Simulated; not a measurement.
Program: an electronic-structure code.

input.yaml

```yaml
crystal:
  lattice:
    - [-9.554479, 0.0, 0.0]
    - [0.0, -7.03146, 0.0]
    - [-3.725516, 0.0, 7.068972]
  atoms:
    - { symbol: Na, position: [0.45801311, 0.49468913, 1.02580293] }
    - { symbol: Hf, position: [0.99511684, 0.49019806, 0.79188507] }
    - { symbol: Hf, position: [0.96543383, 0.49842827, 0.28161727] }
    - { symbol: Ti, position: [0.47264745, 0.45750564, 0.56807752] }
    - { symbol: F, position: [-0.00317154, 0.18131752, 0.73120636] }
    - { symbol: F, position: [0.01456339, 0.77235401, 0.69874536] }
    - { symbol: F, position: [0.94769336, 0.78734027, 0.37099962] }
    - { symbol: F, position: [0.93693876, 0.20453823, 0.35228177] }
    - { symbol: F, position: [0.77879091, 0.5208122, 0.89284342] }
    - { symbol: F, position: [0.20356596, 0.462676, 0.1455352] }
    - { symbol: F, position: [0.73012205, 0.49237062, 0.43086762] }
    - { symbol: F, position: [0.23729766, 0.42870999, 0.71973561] }
    - { symbol: F, position: [0.96035008, 0.34195951, 0.04986914] }
    - { symbol: F, position: [1.02048398, 0.65236087, 0.00229292] }
    - { symbol: F, position: [1.00809966, 0.49171805, 0.51224033] }
    - { symbol: Na, position: [1.00545113, 0.01715333, 0.97745067] }
    - { symbol: Hf, position: [0.47893549, -0.01838776, 0.82015291] }
    - { symbol: Hf, position: [0.45708977, -0.03300927, 0.29285316] }
    - { symbol: Ti, position: [0.97199593, -0.00035064, 0.53800595] }
    - { symbol: F, position: [0.46728647, 0.69046293, 0.76258004] }
    - { symbol: F, position: [0.50398823, 0.26576922, 0.75099988] }
    - { symbol: F, position: [0.43989717, 0.23492652, 0.39158403] }
    - { symbol: F, position: [0.44841185, 0.68732188, 0.39411046] }
    - { symbol: F, position: [0.25703491, 0.01773362, 0.89763847] }
    - { symbol: F, position: [0.68460985, -0.07500162, 0.13554422] }
    - { symbol: F, position: [0.20422395, -0.00983994, 0.42374862] }
    - { symbol: F, position: [0.72309156, -0.0060886, 0.68818547] }
    - { symbol: F, position: [0.446168, 0.81909667, 0.07320081] }
    - { symbol: F, position: [0.48014255, 0.16364941, 0.04205537] }
    - { symbol: F, position: [0.48382394, -0.04166057, 0.5571133] }
basis:
  ecutwfc: 420.0
kpoints:
  mp_grid: { grid: [2, 2, 2] }
hamiltonian:
  xc: pbe
  dispersion: d3bj
scf:
  occupations: { method: fermi_dirac, width: 0.05 }
  lower_state_search: "off"
  max_iter: 100
md:
  timestep: 8
  n_steps: 25
  ensemble: nve
  temperature: 650.0
  initial_velocities: maxwell_boltzmann
  seed: 261493
  friction: 0.01
  temperature_schedule: [{ n_steps: 10, end_temperature: 100.0 }]
```

Command:

```bash
$ dft run input.yaml --threads 4 --pin off --max-ram 10240MiB --backend cpu --events-out ev --progress --plain --runs-dir out
```

Q: Does this input run?

A: The input was rejected before any iteration.

```
Error: invalid value for `md.friction`: only applies to ensemble: nvt_langevin or npt_langevin — drop it or switch ensemble
```

The PBE-D3(BJ) dynamics run behind this (30 atoms in its input) lasted 0.02 s of wall time on 4 threads of AMD EPYC 9R45 (Zen 5). The host was shared, so the time is rough. The program was a development build.
